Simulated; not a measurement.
# Al2BC3: one candidate of a structure search, part 3 of 4

Where does this trial cell of Al2BC3 go when cell and atoms are let free?

DFT PBE, scalar-relativistic, plane waves, PAW. The steps go on from the part before.

## Step 5: Another rough relaxation

The end of the coarse run is made exact in the group found at a tolerance of 0.06 Å and reduced to its primitive cell.

input.yaml

```yaml
crystal:
  lattice:
    - [4.2143933051, 0.0, 0.0]
    - [0.0, 4.2143933051, 0.0]
    - [0.0, 0.0, 3.0344244281]
  atoms:
    - { symbol: Al, position: [0.0, 0.5, 0.1647181992] }
    - { symbol: Al, position: [0.5, 0.0, 0.8352818008] }
    - { symbol: B, position: [0.0, 0.0, 0.5] }
    - { symbol: C, position: [0.5, 0.5, 0.0] }
    - { symbol: C, position: [0.0, 0.0, 0.0] }
    - { symbol: C, position: [0.5, 0.5, 0.5] }
basis:
  ecutwfc: 420
kpoints:
  mp_grid: { grid: [4, 4, 6] }
hamiltonian:
  xc: pbe
scf:
  occupations: { method: gaussian, width: 0.1 }
  lower_state_search: "off"
output:
  forces: true
  stress: true
  eigenvalues: true
relax:
  adjacent_minimum: "off"
  f_tol: 0.04
  max_steps: 70
  cell: { stress_tol: 0.4 }
```

Started as:

```
> dft run input.yaml --threads 1 --pin off --max-ram 2560MiB --backend cpu --events-out ev --progress --plain --runs-dir out
```

Standard output:

```text
Warning: RAYON_NUM_THREADS=1 ignored (pool sized by the plan → 1); use --threads N
Engine: dft, x86_64-unknown-linux-gnu
Pseudopotentials: kind: paw
Pseudopotential: Al, paw, valence charge 3, recommended cutoff 420 eV (normal), Al.paw
Pseudopotential: B, paw, valence charge 3, recommended cutoff 420 eV (normal), B.paw
Pseudopotential: C, paw, valence charge 4, recommended cutoff 420 eV (normal), C.paw
Functional definition: PBE
  parameter kappa = 0.804
  parameter beta = 0.06672455060314922
  exchange = pbe_x(kappa = kappa, mu = beta*pi^2/3)
  correlation = pbe_c(beta = beta)
Crystal: 6 atoms, lattice volume = 53.895 Å³
Basis set: ecut = 420 eV, 1047 PW (Γ), exchange–correlation on 60×60×48 points (8 copies of the dense FFT grid, shifted against one another)
Bands: 17, of which v1, the nominal top of the filled ones, is band 11 counted from 1 (10 counted from 0)
Symmetry: 8 space group operations
Space group: P-4m2 (ITA 115), of the structure as read, at distance tolerance 3.8e-5 Å
k-points: 24 of 96 (time reversal used)
Non-local potential: Al, projectors of the file, l = 0: 2, l = 1: 2, l = 2: 1
Non-local potential: B, projectors of the file, l = 0: 2, l = 1: 2, l = 2: 1
Non-local potential: C, projectors of the file, l = 0: 2, l = 1: 2, l = 2: 1
PAW form: soft (Blöchl's): semilocal exchange-correlation on the pseudo side does not see the compensation charge
PAW one-centre angular grid: Al, 110 points (default); XC on 64 Gauss nodes
PAW one-centre angular grid: B, 110 points (default); XC on 64 Gauss nodes
PAW one-centre angular grid: C, 110 points (default); XC on 64 Gauss nodes
Initial density: superposition of atomic densities (neutral atoms: chi_scale 0, normalization atom), corrected by the library's trained network
Initial wavefunctions: pseudopotential atomic-orbital guess
Functional: x = pbe(κ = 0.804, μ = 0.2195149727645171), c = pbe(β = 0.06672455060314922)
SCF iter   1: F=—  HF=-1977.463747 eV  |F-HF|=—  |Δ(HF+E_count)|=         —  Δρ=1.34e-2  dr2=1.46e-1  ethr=1.77e-3  ⟨swp⟩=6.6  Hψ=2434  notcnv=0  defer=1
preconditioner: auto → Kerker (q_TF=auto, 2.332 Å⁻¹)  [metal: Δε(μ)=0.063 eV  Ē_g=11.427 eV  σ=0.100 eV  W_gap=0.32  n_scr=10 (ndim 8)  ℏωp=23.2 eV  f_vac=0.000  D(μ)=1.10/eV (n_scr^D=4)]
SCF iter   2: F=—  HF=-1977.433883 eV  |F-HF|=—  |Δ(HF+E_count)|=   2.99e-2  Δρ=5.54e-3  dr2=2.16e-2  ethr=6.95e-4  ⟨swp⟩=1.8  Hψ=640  notcnv=0  defer=8
preconditioner: auto → none  [insulator: Δε(μ)=0.216 eV  Ē_g=11.452 eV  σ=0.100 eV  W_gap=0.52  n_scr=10 (ndim 8)  ℏωp=23.2 eV  f_vac=0.000  D(μ)=1.10/eV (n_scr^D=4)  ε∞_Penn≈5.1]
SCF iter   3: F=—  HF=-1977.428634 eV  |F-HF|=—  |Δ(HF+E_count)|=   5.25e-3  Δρ=1.29e-3  dr2=6.80e-4  ethr=1.03e-4  ⟨swp⟩=2.5  Hψ=586  notcnv=0  defer=8
SCF iter   4: F=—  HF=-1977.428597 eV  |F-HF|=—  |Δ(HF+E_count)|=   3.66e-5  Δρ=2.35e-4  dr2=2.89e-5  ethr=3.24e-6  ⟨swp⟩=2.7  Hψ=620  notcnv=0  defer=8
SCF iter   5: F=—  HF=-1977.428859 eV  |F-HF|=—  |Δ(HF+E_count)|=   2.62e-4  Δρ=4.46e-5  dr2=5.31e-7  ethr=1.37e-7  ⟨swp⟩=2.1  Hψ=593  notcnv=0  defer=8
SCF iter   6: F=-1977.428860 eV  HF=-1977.428860 eV  |F-HF|=1.41e-9  |Δ(HF+E_count)|=   4.20e-7  Δρ=4.57e-6  dr2=6.86e-9  ethr=4.76e-10  ⟨swp⟩=9.1  Hψ=2172  notcnv=0
SCF 1 converged in 6 iterations: F = -1977.428860 eV  dr2 = 6.86e-9
relax step   1: F+E_penalty+E_count = -1977.42885961 eV  Δ(F+E_penalty+E_count) = +0.000e0 eV  max|allowed force component| = 4.644e-2 eV/Å  Δτ_max = 0.0000 Å  P = +1.747 GPa  Ω = 53.895 Å³  (6 SCF iters, dr2 threshold 1.00e-7 eV, accepted)
Crystal: 6 atoms, lattice volume = 53.987 Å³
Initial density: handed on by an earlier stage of this run
Initial wavefunctions: those handed on with the density
iter 1 solved again at ethr=1.51e-5 eV; its pass at ethr=3.10e-3 eV (dr2=3.17e-3 eV) is discarded
SCF iter   1: F=—  HF=-1977.444836 eV  |F-HF|=—  |Δ(HF+E_count)|=         —  Δρ=2.19e-3  dr2=3.39e-3  ethr=1.51e-5  ⟨swp⟩=2.2  Hψ=2483  notcnv=0
preconditioner: auto → none  [insulator: Δε(μ)=0.160 eV  Ē_g=11.417 eV  σ=0.100 eV  W_gap=0.74  n_scr=10 (ndim 8)  ℏωp=23.2 eV  f_vac=0.000  D(μ)=0.60/eV (n_scr^D=0)  ε∞_Penn≈5.1]
SCF iter   2: F=—  HF=-1977.443921 eV  |F-HF|=—  |Δ(HF+E_count)|=   9.15e-4  Δρ=7.92e-4  dr2=3.08e-4  ethr=1.51e-5  ⟨swp⟩=2.0  Hψ=608  notcnv=0
SCF iter   3: F=—  HF=-1977.444100 eV  |F-HF|=—  |Δ(HF+E_count)|=   1.79e-4  Δρ=1.04e-4  dr2=3.46e-6  ethr=1.47e-6  ⟨swp⟩=2.5  Hψ=651  notcnv=0
iter 4 did not close the SCF: its close was put off for the readings that it lacked (scf_convergence_deferred on its scf_iter line)
SCF iter   4: F=-1977.444100 eV  HF=-1977.444100 eV  |F-HF|=2.53e-8  |Δ(HF+E_count)|=   1.09e-7  Δρ=1.47e-5  dr2=9.44e-8  ethr=1.65e-8  ⟨swp⟩=2.2  Hψ=591  notcnv=0
iter 5 did not close the SCF: its close was put off for the readings that it lacked (scf_convergence_deferred on its scf_iter line)
SCF iter   5: F=-1977.444100 eV  HF=-1977.444100 eV  |F-HF|=1.97e-9  |Δ(HF+E_count)|=   1.52e-8  Δρ=3.04e-6  dr2=1.88e-9  ethr=4.50e-10  ⟨swp⟩=2.6  Hψ=648  notcnv=0
SCF iter   6: F=-1977.444100 eV  HF=-1977.444100 eV  |F-HF|=1.50e-11  |Δ(HF+E_count)|=   2.12e-9  Δρ=2.82e-7  dr2=3.55e-11  ethr=8.97e-12  ⟨swp⟩=1.3  Hψ=1268  notcnv=0
SCF 2 converged in 6 iterations: F = -1977.444100 eV  dr2 = 3.55e-11
relax step   2: F+E_penalty+E_count = -1977.44409988 eV  Δ(F+E_penalty+E_count) = -1.524e-2 eV  max|allowed force component| = 2.995e-2 eV/Å  Δτ_max = 0.0021 Å  P = +0.724 GPa  Ω = 53.987 Å³  energy of the carried Pulay correction = -2.004e-4 eV  (6 SCF iters, dr2 threshold 6.00e-7 eV, accepted)
Crystal: 6 atoms, lattice volume = 53.738 Å³
Basis set: ecut = 420 eV, 1051 PW (Γ), exchange–correlation on 60×60×48 points (8 copies of the dense FFT grid, shifted against one another)
iter 1 solved again at ethr=6.09e-5 eV; its pass at ethr=3.10e-3 eV (dr2=1.28e-2 eV) is discarded
SCF iter   1: F=—  HF=-1977.456101 eV  |F-HF|=—  |Δ(HF+E_count)|=         —  Δρ=4.13e-3  dr2=1.30e-2  ethr=6.09e-5  ⟨swp⟩=1.2  Hψ=2612  notcnv=0
preconditioner: auto → Kerker (q_TF=auto, 2.333 Å⁻¹)  [metal: Δε(μ)=0.070 eV  Ē_g=11.405 eV  σ=0.100 eV  W_gap=0.36  n_scr=10 (ndim 8)  ℏωp=23.2 eV  f_vac=0.000  D(μ)=0.66/eV (n_scr^D=0)]
SCF iter   2: F=—  HF=-1977.453399 eV  |F-HF|=—  |Δ(HF+E_count)|=   2.70e-3  Δρ=1.94e-3  dr2=1.98e-3  ethr=6.09e-5  ⟨swp⟩=1.2  Hψ=435  notcnv=0
preconditioner: auto → none  [insulator: Δε(μ)=0.163 eV  Ē_g=11.397 eV  σ=0.100 eV  W_gap=0.52  n_scr=10 (ndim 8)  ℏωp=23.2 eV  f_vac=0.000  D(μ)=0.71/eV (n_scr^D=4)  ε∞_Penn≈5.1]
SCF iter   3: F=—  HF=-1977.452892 eV  |F-HF|=—  |Δ(HF+E_count)|=   5.07e-4  Δρ=7.32e-4  dr2=6.58e-4  ethr=9.41e-6  ⟨swp⟩=2.2  Hψ=634  notcnv=0
SCF iter   4: F=—  HF=-1977.452758 eV  |F-HF|=—  |Δ(HF+E_count)|=   1.34e-4  Δρ=1.16e-4  dr2=4.06e-6  ethr=3.13e-6  ⟨swp⟩=2.2  Hψ=574  notcnv=0
SCF iter   5: F=—  HF=-1977.453055 eV  |F-HF|=—  |Δ(HF+E_count)|=   2.97e-4  Δρ=2.77e-5  dr2=1.82e-7  ethr=2.86e-9  ⟨swp⟩=4.2  Hψ=2092  notcnv=0
SCF iter   6: F=-1977.453055 eV  HF=-1977.453055 eV  |F-HF|=1.69e-10  |Δ(HF+E_count)|=   3.78e-8  Δρ=2.22e-6  dr2=1.37e-9  ethr=8.68e-10  ⟨swp⟩=2.0  Hψ=1318  notcnv=0
SCF 3 converged in 6 iterations: F = -1977.453055 eV  dr2 = 1.37e-9
relax step   3: F+E_penalty+E_count = -1977.45305540 eV  Δ(F+E_penalty+E_count) = -8.956e-3 eV  max|allowed force component| = 7.827e-3 eV/Å  Δτ_max = 0.0050 Å  P = +0.616 GPa  Ω = 53.738 Å³  energy of the carried Pulay correction = +3.414e-4 eV  (6 SCF iters, dr2 threshold 6.00e-7 eV, accepted)
Crystal: 6 atoms, lattice volume = 53.986 Å³
iter 1 solved again at ethr=3.96e-6 eV; its pass at ethr=3.10e-3 eV (dr2=8.33e-4 eV) is discarded
SCF iter   1: F=—  HF=-1977.453281 eV  |F-HF|=—  |Δ(HF+E_count)|=         —  Δρ=1.04e-3  dr2=8.04e-4  ethr=3.96e-6  ⟨swp⟩=1.6  Hψ=2263  notcnv=0
preconditioner: auto → Kerker (q_TF=auto, 2.331 Å⁻¹)  [metal: Δε(μ)=0.040 eV  Ē_g=11.366 eV  σ=0.100 eV  W_gap=0.22  n_scr=10 (ndim 8)  ℏωp=23.2 eV  f_vac=0.000  D(μ)=0.64/eV (n_scr^D=0)]
SCF iter   2: F=—  HF=-1977.453084 eV  |F-HF|=—  |Δ(HF+E_count)|=   1.97e-4  Δρ=4.05e-4  dr2=1.22e-4  ethr=3.83e-6  ⟨swp⟩=1.9  Hψ=590  notcnv=0
SCF iter   3: F=—  HF=-1977.453333 eV  |F-HF|=—  |Δ(HF+E_count)|=   2.49e-4  Δρ=1.44e-4  dr2=1.38e-5  ethr=5.82e-7  ⟨swp⟩=2.2  Hψ=583  notcnv=0
SCF iter   4: F=-1977.453328 eV  HF=-1977.453329 eV  |F-HF|=3.07e-7  |Δ(HF+E_count)|=   4.17e-6  Δρ=2.98e-5  dr2=5.96e-7  ethr=2.86e-9  ⟨swp⟩=4.2  Hψ=1959  notcnv=0
SCF 4 converged in 4 iterations: F = -1977.453328 eV  dr2 = 5.96e-7
relax step   4: F+E_penalty+E_count = -1977.45332829 eV  Δ(F+E_penalty+E_count) = -2.729e-4 eV  max|allowed force component| = 7.533e-4 eV/Å  Δτ_max = 0.0014 Å  P = -0.098 GPa  Ω = 53.986 Å³  energy of the carried Pulay correction = -1.983e-4 eV  (4 SCF iters, dr2 threshold 6.00e-7 eV, accepted)
Initial wavefunctions: pseudopotential atomic-orbital guess (no wavefunctions were taken with the density)
iter 1 solved again at ethr=4.19e-8 eV; its pass at ethr=3.10e-3 eV (dr2=8.80e-6 eV) is discarded
SCF iter   1: F=—  HF=-1977.453387 eV  |F-HF|=—  |Δ(HF+E_count)|=         —  Δρ=9.03e-5  dr2=1.11e-6  ethr=4.19e-8  ⟨swp⟩=3.5  Hψ=3576  notcnv=0
preconditioner: auto → Kerker (q_TF=auto, 2.331 Å⁻¹)  [metal: Δε(μ)=0.031 eV  Ē_g=11.369 eV  σ=0.100 eV  W_gap=0.17  n_scr=10 (ndim 8)  ℏωp=23.2 eV  f_vac=0.000  D(μ)=0.65/eV (n_scr^D=0)]
SCF iter   2: F=—  HF=-1977.453672 eV  |F-HF|=—  |Δ(HF+E_count)|=   2.85e-4  Δρ=4.97e-5  dr2=3.04e-7  ethr=5.29e-9  ⟨swp⟩=2.0  Hψ=658  notcnv=0
SCF iter   3: F=—  HF=-1977.453673 eV  |F-HF|=—  |Δ(HF+E_count)|=   3.72e-7  Δρ=8.33e-6  dr2=3.54e-8  ethr=1.45e-9  ⟨swp⟩=2.0  Hψ=662  notcnv=0
SCF iter   4: F=-1977.453673 eV  HF=-1977.453673 eV  |F-HF|=1.16e-10  |Δ(HF+E_count)|=   1.98e-9  Δρ=2.48e-6  dr2=2.09e-9  ethr=1.83e-11  ⟨swp⟩=4.0  Hψ=1959  notcnv=0
SCF 5 converged in 4 iterations: F = -1977.453673 eV  dr2 = 2.09e-9
relax step   5: F+E_penalty+E_count = -1977.45367262 eV  Δ(F+E_penalty+E_count) = -3.443e-4 eV  max|allowed force component| = 7.153e-4 eV/Å  Δτ_max = 0.0000 Å  P = -0.080 GPa  Ω = 53.986 Å³  stress off target by 2.11e-1 GPa  SCF on the basis re-selected at this cell (its energy is not comparable with the rows above)  (4 SCF iters)
basis re-selected at this cell: Δ(F+E_penalty+E_count) = -3.443e-4 eV, ΔP = +0.018 GPa vs the last step (what re-selecting the basis moved, of the pressure what is left beyond the Pulay correction that the steps carried, after the strain that the cell walked since its last selection, with what the two solves' SCF thresholds leave and, on support functions, any second-order correction that the steps lacked; it is no measure of the basis error at this ecutwfc). This SCF's stress stands 2.11e-1 GPa from its target on what of the cell is left free (relax.cell.stress_tol is 4.00e-1 GPa) and its largest allowed force component is 7.15e-4 eV/Å (relax.f_tol is 4.00e-2 eV/Å): within both
SCF converged after 4 iterations
Free energy (F): -1977.453673 eV
Harris-Foulkes:  -1977.453673 eV  (|F-HF|=1.16e-10)
Internal energy: -1977.450402 eV  (E = F + TS)
E sigma→0 (E₀):  -1977.452038 eV
Entropy (-TS):   -0.003270 eV (-0.545 meV/atom)
Fermi energy:    10.971581 eV
--- Per-component energies (eV) ---
  E_band       = 68.067764
  E_kinetic    = 366.927028
  E_local      = -314.449747  (includes V_loc(G=0)·N_el)
  E_nonlocal   = 110.522296
  E_hartree    = 104.991736
  E_xc         = -257.135381
  E_vxc        = -276.822798  (∫ρ·V_xc dr)
  E_paw        = -1309.473719  (= ΣΔE_a)
  E_vpaw       = -28.092928  (= ΣTr[D̂ρ^β])
  E_aug_tail   = 0.000016  (compensation charges beyond the density's cutoff)
  E_ewald      = -678.832631
  E_smearing   = -0.003270  (= −TS)
  E_closure    = 0.000000  (closes the sum)
  Σ components = -1977.453673   (vs F -1977.453673, Δ=0.00e0)
--- Forces (eV/Å), atoms counted from 1 ---
  atom   1  Al    -0.00000000     0.00000000    -0.00071533
  atom   2  Al    -0.00000000     0.00000000     0.00071533
  atom   3  B      0.00000000    -0.00000000     0.00000000
  atom   4  C     -0.00000000     0.00000000     0.00000000
  atom   5  C      0.00000000    -0.00000000    -0.00000000
  atom   6  C     -0.00000000     0.00000000    -0.00000000
  max |Σ_I F_I| component: 1.30e-16 eV/Å
--- Stress (GPa, compression-positive) ---
       -0.013866      -0.000000      -0.000000
       -0.000000      -0.013866      -0.000000
       -0.000000      -0.000000      -0.211407
  P = ⅓ Tr σ = -0.0797 GPa (-0.797 kbar)
--- Band table (eV; the first three rows and the last of 24) ---
  k-point 0: bands = ["-6.9175", "-3.4574", "2.0112", "2.1206", "2.1206", "3.6615", "6.2694", "6.2694", "7.9031", "8.4254", "10.3172", "13.6014", "13.6014", "14.2108", "14.9144", "16.7306", "16.7306"]
  k-point 1: bands = ["-6.5905", "-3.2415", "0.6573", "2.5105", "2.5105", "2.8870", "6.6222", "6.6222", "8.3040", "9.9983", "10.8418", "11.7008", "11.7008", "15.0450", "15.2128", "15.2128", "15.3263"]
  k-point 2: bands = ["-5.6387", "-2.7655", "-1.5338", "1.4525", "3.6481", "3.6481", "7.4625", "7.4625", "8.8919", "8.8919", "9.5409", "11.5566", "12.4803", "12.6208", "12.6208", "14.5079", "16.5195"]
  k-point 23: bands = ["-3.2995", "-2.9405", "-2.8822", "0.4363", "3.2696", "3.2696", "4.5955", "4.5955", "9.5181", "9.5181", "11.7751", "11.7751", "15.5215", "16.7533", "16.8173", "17.0486", "18.5741"]
--- Relaxed structure (4 steps of the walk, 4 accepted, 1 SCFs on fresh bases) ---
  F+E_penalty+E_count = -1977.45367262 eV   max|allowed force component| = 7.153e-4 eV/Å   (the final SCF, on the basis selected at the relaxed cell)
  cell:  # Å, volume = 53.9857 Å³
    - [4.184698306756048, 0.0, -7.73563373852809e-33]
    - [0.0, 4.184698306756048, 0.0]
    - [-5.5697687148986185e-33, 0.0, 3.082836299860989]
  atoms:
    - { symbol: Al, position: [4.493721812079058e-34, 0.5, 0.162827592981973] }
    - { symbol: Al, position: [0.5, 0.0, 0.8371724070180268] }
    - { symbol: B, position: [5.86468778864555e-34, 0.0, 0.5] }
    - { symbol: C, position: [0.5, 0.5, 2.3820051065705747e-20] }
    - { symbol: C, position: [2.6657671766570684e-34, 0.0, 2.3820051065705747e-20] }
    - { symbol: C, position: [0.5, 0.5, 0.5] }
```

It took 30 s on 1 thread of Intel Xeon at 2.50GHz (Skylake/Cascade Lake), shared host; peak memory 0.36 GiB.

Step by step:

```
step  E - E(step 1) (eV/cell)  largest force component (eV/Å)  pressure (GPa)  volume (Å³)
   1                   0.0000                          0.0464            1.75        53.89
   2                  -0.0152                          0.0299            0.72        53.99
   3                  -0.0242                          0.0078            0.62        53.74
   4                  -0.0245                          0.0008           -0.10        53.99
   5                  -0.0248                          0.0007           -0.08        53.99
```

Step 1 is the start. Step 5 repeats the geometry before it on a plane-wave basis chosen anew for that cell, so its energy need not be comparable with the rows above.

|  | before | after | change |
| --- | --- | --- | --- |
| a (Å) | 4.214 | 4.185 | -0.7 % |
| b (Å) | 4.214 | 4.185 | -0.7 % |
| c (Å) | 3.034 | 3.083 | +1.6 % |
| volume (Å³/atom) | 8.98 | 9.00 | +0.2 % |
| shortest distance (Å) | 1.517 | 1.541 | +1.6 % |
| space group (0.01 Å) | P-4m2 | P-4m2 | same |

Forces and stress were held to the start's 8 operations: a distortion of lower symmetry was not tested.

## Step 6: Spin check on a coarse mesh

input.yaml

```yaml
crystal:
  lattice:
    - [4.1846983068, 0.0, 0.0]
    - [0.0, 4.1846983068, 0.0]
    - [0.0, 0.0, 3.0828362999]
  atoms:
    - { symbol: Al, position: [0.0, 0.5, 0.162827593] }
    - { symbol: Al, position: [0.5, 0.0, 0.837172407] }
    - { symbol: B, position: [0.0, 0.0, 0.5] }
    - { symbol: C, position: [0.5, 0.5, 0.0], spin: 1.0 }
    - { symbol: C, position: [0.0, 0.0, 0.0], spin: 1.0 }
    - { symbol: C, position: [0.5, 0.5, 0.5], spin: 1.0 }
basis:
  ecutwfc: 420
kpoints:
  mp_grid: { grid: [4, 4, 6] }
hamiltonian:
  xc: pbe
scf:
  occupations: { method: gaussian, width: 0.1 }
  lower_state_search: "off"
output:
  forces: true
  stress: true
  eigenvalues: true
  populations: true
magnetization:
  spin_polarized: true
```

Started as:

```
> dft run input.yaml --threads 1 --pin off --max-ram 2560MiB --backend cpu --events-out ev --progress --plain --runs-dir out
```

Standard output, cut to the lines that bear on the results:

```text
[...]
SCF converged after 15 iterations
Magnetization: -0.0000 μB (10.5000 up, 10.5000 down)
Absolute magnetization: 0.0000 μB (∫|ρ↑−ρ↓|, with the PAW one-centre terms)
Spin contamination: 0.0000 ħ² per cell (⟨S²⟩ above its minimum at these occupations)
[...]
--- Löwdin populations: 6 sites ---
  site symbol       q [e]    m [muB]
     0     Al      2.0462     0.0000
     1     Al      2.0462     0.0000
     2      B      3.3097     0.0000
     3      C      4.5496    -0.0000
     4      C      4.5790    -0.0000
     5      C      4.2731    -0.0000
  spilling = 0.009342 (of n_electrons = 21.000000)
```

Run time: 18 s. Hardware: 1 thread of Intel Xeon at 2.50GHz (Skylake/Cascade Lake), shared host; peak memory 0.36 GiB.

Site by site:

```tsv
atom	Löwdin electrons
Al1	2.05
Al2	2.05
B3	3.31
C4	4.55
C5	4.58
C6	4.27
```

The Löwdin counts miss 0.20 of the 21 electrons, which the atomic orbitals do not span, so they are no charges.

The same cell is solved with trial moments on C. The largest site moment that stays is 0.00 μB and the cell's total 0.00 μB. The workflow keeps spin only above 0.25 μB on a site, so the next run goes without spin.

[end of part 3 of 4]
